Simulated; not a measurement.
# ZrTiS4: from a guess to a relaxed structure, part 2 of 2

The task: take a trial cell of ZrTiS4 to zero force and stress.

DFT PBE, scalar-relativistic, plane waves, PAW. The steps go on from the part before.

**4. Another rough relaxation**

The end of the coarse run is made exact in the group found at a tolerance of 0.06 Å and reduced to its primitive cell.

Contents of input.yaml:

```yaml
crystal:
  lattice:
    - [4.3445535784, 0.0, 0.0]
    - [-2.1722767892, 3.762493767, 0.0]
    - [0.0, 0.0, 6.0746590346]
  atoms:
    - { symbol: Zr, position: [0.0, 0.0, 0.5] }
    - { symbol: Ti, position: [0.0, 0.0, 0.0], spin: 0.8 }
    - { symbol: S, position: [0.3333333333, 0.6666666667, 0.7520387697] }
    - { symbol: S, position: [0.3333333333, 0.6666666667, 0.2479612303] }
    - { symbol: S, position: [0.6666666667, 0.3333333333, 0.7520387697] }
    - { symbol: S, position: [0.6666666667, 0.3333333333, 0.2479612303] }
basis:
  ecutwfc: 420
kpoints:
  mp_grid: { grid: [6, 6, 4] }
hamiltonian:
  xc: pbe
scf:
  occupations: { method: gaussian, width: 0.1 }
  lower_state_search: "off"
output:
  forces: true
  stress: true
  eigenvalues: true
  populations: true
magnetization:
  spin_polarized: true
relax:
  adjacent_minimum: "off"
  f_tol: 0.04
  max_steps: 70
  cell: { stress_tol: 0.4 }
```

Started as:

```sh
> dft run input.yaml --threads 1 --pin off --max-ram 2560MiB --backend cpu --events-out ev --progress --plain --runs-dir out
```

The program printed, shortened:

```text
[...]
relax step   4: F+E_penalty+E_count = -10293.00482218 eV  Δ(F+E_penalty+E_count) = -1.653e-5 eV  max|allowed force component| = 2.465e-3 eV/Å  Δτ_max = 0.0000 Å  P = -0.104 GPa  Ω = 99.457 Å³  stress off target by 1.52e-1 GPa  SCF on the basis re-selected at this cell (its energy is not [...]
SCF converged after 3 iterations
Magnetization: 0.3195 μB (24.1598 up, 23.8402 down)
Absolute magnetization: 0.4584 μB (∫|ρ↑−ρ↓|, with the PAW one-centre terms)
Spin contamination: 0.0346 ħ² per cell (⟨S²⟩ above its minimum at these occupations)
Per-site moments (μB) at R_I (Å): [(-0.040932533335537216, 1.2136900987224108), (0.33331606562627836, 1.2061966431687505), (-0.003797249732507901, 1.0340583576492954), (-0.0037972497325078915, 1.0340583576492954), (-0.00379724973250789, 1.0340583576492954), (-0.003797249732507894, [...]
  cell:  # Å, volume = 99.4570 Å³
    - [4.341919062884386, 0.0, 0.0]
    - [-2.170959531442193, 3.7602122096338015, 0.0]
    - [0.0, 0.0, 6.091736677889441]
  atoms:
    - { symbol: Zr, position: [2.2900429700739268e-35, 5.8194226481824866e-36, 0.49999999999999994] }
    - { symbol: Ti, position: [2.2474956011555888e-35, 5.661127687100929e-36, 0.0] }
    - { symbol: S, position: [0.3333333333333333, 0.6666666666666666, 0.7528717526179903] }
    - { symbol: S, position: [0.3333333333333333, 0.6666666666666666, 0.24712824738200956] }
    - { symbol: S, position: [0.6666666666666666, 0.3333333333333333, 0.7528717526179903] }
    - { symbol: S, position: [0.6666666666666666, 0.3333333333333333, 0.24712824738200956] }
--- Löwdin populations: 6 sites ---
  site symbol       q [e]    m [muB]
     0     Zr     11.4186    -0.0610
     1     Ti     11.2771     0.3988
     2      S      6.2016    -0.0066
     3      S      6.2016    -0.0066
     4      S      6.2016    -0.0066
     5      S      6.2016    -0.0066
  spilling = 0.010369 (of n_electrons = 48.000000)
```

Wall time 85 s (1 thread of AMD EPYC (Zen 3), shared host); peak memory 0.49 GiB.

Site by site:

```tsv
atom	moment in the atom's sphere (μB)	Löwdin electrons
Zr1	-0.04	11.42
Ti2	0.33	11.28
S3	0.00	6.20
S4	0.00	6.20
S5	0.00	6.20
S6	0.00	6.20
```

The Löwdin counts miss 0.50 of the 48 electrons, which the atomic orbitals do not span, so they are no charges.

**5. Full relaxation**

The end of the coarse run is made exact in the group found at a tolerance of 0.06 Å and reduced to its primitive cell.

Contents of input.yaml:

```yaml
crystal:
  lattice:
    - [4.3419190629, 0.0, 0.0]
    - [-2.1709595314, 3.7602122096, 0.0]
    - [0.0, 0.0, 6.0917366779]
  atoms:
    - { symbol: Zr, position: [0.0, 0.0, 0.5] }
    - { symbol: Ti, position: [0.0, 0.0, 0.0], spin: 0.37 }
    - { symbol: S, position: [0.3333333333, 0.6666666667, 0.7528717526] }
    - { symbol: S, position: [0.3333333333, 0.6666666667, 0.2471282474] }
    - { symbol: S, position: [0.6666666667, 0.3333333333, 0.7528717526] }
    - { symbol: S, position: [0.6666666667, 0.3333333333, 0.2471282474] }
basis:
  ecutwfc: 420
kpoints:
  mp_grid: { grid: [12, 12, 6] }
hamiltonian:
  xc: pbe
scf:
  occupations: { method: gaussian, width: 0.1 }
output:
  forces: true
  stress: true
  eigenvalues: true
  populations: true
magnetization:
  spin_polarized: true
relax:
  adjacent_minimum: "off"
  f_tol: 0.01
  max_steps: 80
  cell: { stress_tol: 0.05 }
```

Started as:

```sh
> dft run input.yaml --threads 1 --pin off --max-ram 2560MiB --backend cpu --events-out ev --progress --plain --runs-dir out
```

The program printed, shortened:

```text
Warning: RAYON_NUM_THREADS=1 ignored (pool sized by the plan → 1); use --threads N
[...]
[... 5 set-up lines as earlier in the session ...]
[...]
Crystal: 6 atoms, lattice volume = 99.457 Å³
Basis set: ecut = 420 eV, 1959 PW (Γ), exchange–correlation on 60×60×90 points (8 copies of the dense FFT grid, shifted against one another)
Bands: 31, of which v1, the nominal top of the filled ones, is band 24 counted from 1 (23 counted from 0)
[... 1 set-up line as earlier in the session ...]
Space group: P6/mmm (ITA 191), of the structure as read, at distance tolerance 4.6e-5 Å
Magnetic group: BNS 191.233 (UNI 1463), of the structure as read, at distance tolerance 4.6e-5 Å
k-points: 76 of 864
[...]
Starting moments: Σ|m| = 0.37 μB on 1 of 6 sites
[...]
WARN: the starting moments were not kept: the SCF closed with an absolute magnetisation of 5.4e-5 μB, where they sum to 0.37 μB in size (1 site). That is at most 0.1 of that sum. Measured as dr2_m measures the in/out step, that magnetisation stands 8.8e-10 eV from none, at or under the [...]
  F+E_penalty+E_count = -10292.98939710 eV   max|allowed force component| = 7.983e-4 eV/Å   (the final SCF, on the basis selected at the relaxed cell)
  cell:  # Å, volume = 99.2218 Å³
    - [4.344251414595093, -2.8883219367157994e-11, 0.0]
    - [-2.1721257072725333, 3.762232085480276, 0.0]
    - [0.0, 0.0, 6.070811228277842]
  atoms:
    - { symbol: Zr, position: [-1.230418574950892e-36, 4.6239059351210846e-36, 0.5000000000000001] }
    - { symbol: Ti, position: [3.357130634325341e-35, 2.062973417237856e-35, -5.858480659621026e-20] }
    - { symbol: S, position: [0.33333333333333326, 0.6666666666666665, 0.7533083359105952] }
    - { symbol: S, position: [0.33333333333333326, 0.6666666666666665, 0.24669166408940488] }
    - { symbol: S, position: [0.6666666666666665, 0.3333333333333333, 0.7533083359105952] }
    - { symbol: S, position: [0.6666666666666665, 0.3333333333333333, 0.24669166408940488] }
--- Löwdin populations: 6 sites ---
  site symbol       q [e]    m [muB]
     0     Zr     11.4255     0.0000
     1     Ti     11.2760    -0.0000
     2      S      6.2010     0.0000
     3      S      6.2010     0.0000
     4      S      6.2010     0.0000
     5      S      6.2010     0.0000
  spilling = 0.010302 (of n_electrons = 48.000000)
```

Wall time 6.6 min (1 thread of AMD EPYC (Zen 3), shared host); peak memory 0.69 GiB.

Relaxation path:

```
step  E - E(step 1) (eV/cell)  largest force component (eV/Å)  pressure (GPa)  volume (Å³)
   1                   0.0000                          0.0175           -0.18        99.46
   2                  -0.0001                          0.0232            0.33        98.90
   3                  -0.0007                          0.0002            0.06        99.20
   4                  -0.0007                          0.0008            0.03        99.22
   5                  -0.0006                          0.0008            0.03        99.22
```

Step 1 is the start. Step 5 repeats the geometry before it on a plane-wave basis chosen anew for that cell, so its energy need not be comparable with the rows above.

|  | before | after | change |
| --- | --- | --- | --- |
| a (Å) | 4.342 | 4.344 | +0.1 % |
| b (Å) | 4.342 | 4.344 | +0.1 % |
| c (Å) | 6.092 | 6.071 | -0.3 % |
| volume (Å³/atom) | 16.58 | 16.54 | -0.2 % |
| shortest distance (Å) | 2.507 | 2.508 | +0.1 % |
| space group (0.01 Å) | P6/mmm | P6/mmm | same |

Forces and stress were held to the start's 24 operations: a distortion of lower symmetry was not tested.

Per atom:

```tsv
atom	Löwdin electrons
Zr1	11.43
Ti2	11.28
S3	6.20
S4	6.20
S5	6.20
S6	6.20
```

The Löwdin counts miss 0.49 of the 48 electrons, which the atomic orbitals do not span, so they are no charges.

**6. Changed: xc_grid 4, occupations.method cold, occupations.width 0.2**

Contents of input.yaml:

```yaml
crystal:
  lattice:
    - [4.3442514146, 0.0, 0.0]
    - [-2.1721257073, 3.7622320855, 0.0]
    - [0.0, 0.0, 6.0708112283]
  atoms:
    - { symbol: Zr, position: [0.0, 0.0, 0.5] }
    - { symbol: Ti, position: [0.0, 0.0, 0.0], spin: 0.37 }
    - { symbol: S, position: [0.3333333333, 0.6666666667, 0.7533083359] }
    - { symbol: S, position: [0.3333333333, 0.6666666667, 0.2466916641] }
    - { symbol: S, position: [0.6666666667, 0.3333333333, 0.7533083359] }
    - { symbol: S, position: [0.6666666667, 0.3333333333, 0.2466916641] }
basis:
  ecutwfc: 420
  xc_grid: 4
kpoints:
  mp_grid: { grid: [12, 12, 6] }
hamiltonian:
  xc: pbe
scf:
  occupations: { method: cold, width: 0.2 }
output:
  forces: true
  eigenvalues: true
  stress: true
magnetization:
  spin_polarized: true
```

Started as:

```sh
> dft run input.yaml --threads 1 --pin off --max-ram 2560MiB --backend cpu --events-out ev --progress --plain --runs-dir out
```

The program printed, shortened:

```text
Warning: RAYON_NUM_THREADS=1 ignored (pool sized by the plan → 1); use --threads N
[...]
[... 5 set-up lines as earlier in the session ...]
[...]
Crystal: 6 atoms, lattice volume = 99.222 Å³
Basis set: ecut = 420 eV, 1959 PW (Γ), exchange–correlation on 120×120×180 points (64 copies of the dense FFT grid, shifted against one another)
Bands: 31, of which v1, the nominal top of the filled ones, is band 24 counted from 1 (23 counted from 0)
[... 2 set-up lines as earlier in the session ...]
Magnetic group: BNS 191.233 (UNI 1463), of the structure as read, at distance tolerance 4.6e-5 Å
k-points: 76 of 864
[...]
Starting moments: Σ|m| = 0.37 μB on 1 of 6 sites
[...]
WARN: the starting moments were not kept: the SCF closed with an absolute magnetisation of 1.2e-4 μB, where they sum to 0.37 μB in size (1 site). That is at most 0.1 of that sum. Measured as dr2_m measures the in/out step, that magnetisation stands 5.3e-9 eV from none, at or under the [...]
Spin contamination: 0.0000 ħ² per cell (⟨S²⟩ above its minimum at these occupations)
Per-site moments (μB) at R_I (Å): [(2.010103709939941e-5, 1.2135935954029857), (-8.275587337600858e-5, 1.2050156108628505), (-2.508348142529732e-7, 1.0346138235083866), (-2.508348142568588e-7, 1.0346138235083866), (-2.5083481424436125e-7, 1.0346138235083866), (-2.508348142305611e-7, [...]
Free energy (F): -10292.979147 eV
[...]
E sigma→0 (E₀):  -10292.977338 eV
Entropy (-TS):   -0.005427 eV (-0.905 meV/atom)
Fermi energy:    12.357070 eV
[...]
--- Forces (eV/Å), atoms counted from 1 ---
  atom   1  Zr     0.00000000    -0.00000000     0.00000000
  atom   2  Ti     0.00000000     0.00000000     0.00000000
  atom   3  S      0.00000000    -0.00000000    -0.00039952
  atom   4  S      0.00000000    -0.00000000     0.00039952
  atom   5  S      0.00000000     0.00000000    -0.00039952
  atom   6  S      0.00000000     0.00000000     0.00039952
[...]
--- Stress (GPa, compression-positive) ---
        0.039199       0.000000       0.000000
        0.000000       0.039199       0.000000
        0.000000       0.000000      -0.000219
  P = ⅓ Tr σ = 0.0261 GPa (0.261 kbar)
--- Band table (eV; the first three rows and the last of 152) ---
[...]
```

Wall time 2.4 min (1 thread of AMD EPYC (Zen 3), shared host); peak memory 0.75 GiB.

```tsv
run	ending	energy change	pressure (GPa)	gap (eV)	force (eV/Å)	cycles	time
step 5	converged	0	0.0	0.00	0.00	-	6.6 min
variant	converged	+0.3 meV/atom (σ→0)	0.0	0.00	0.00	21	2.4 min
```

Changing the numerical grids and smearing leaves the energy as it was (+0.3 meV/atom).

**7. Results**

What follows sums up all 2 parts. Changes of volume or cell count from the first structure of part 1.

| quantity | value |
| --- | --- |
| symmetry at the end (tolerance 0.05 Å) | space group P6/mmm (No. 191) |
| conventional cell | a = 4.344 Å, b = 4.344 Å, c = 6.071 Å, α = 90.00°, β = 90.00°, γ = 120.00° |
| volume | 16.54 Å³/atom |
| energy over the elements | -0.21 eV/atom |
| gap on the mesh | none (metal) |

What this shows: The space group P6/mmm (No. 191) is kept, and the volume per atom shrinks by 4.7 % from the first guess. A negative formation energy is needed for stability but isn't enough; other structures and compounds were not set against it here. No finished test with a distortion of lower symmetry is shown, so the end may be a saddle point. Other magnetic orders were not searched.
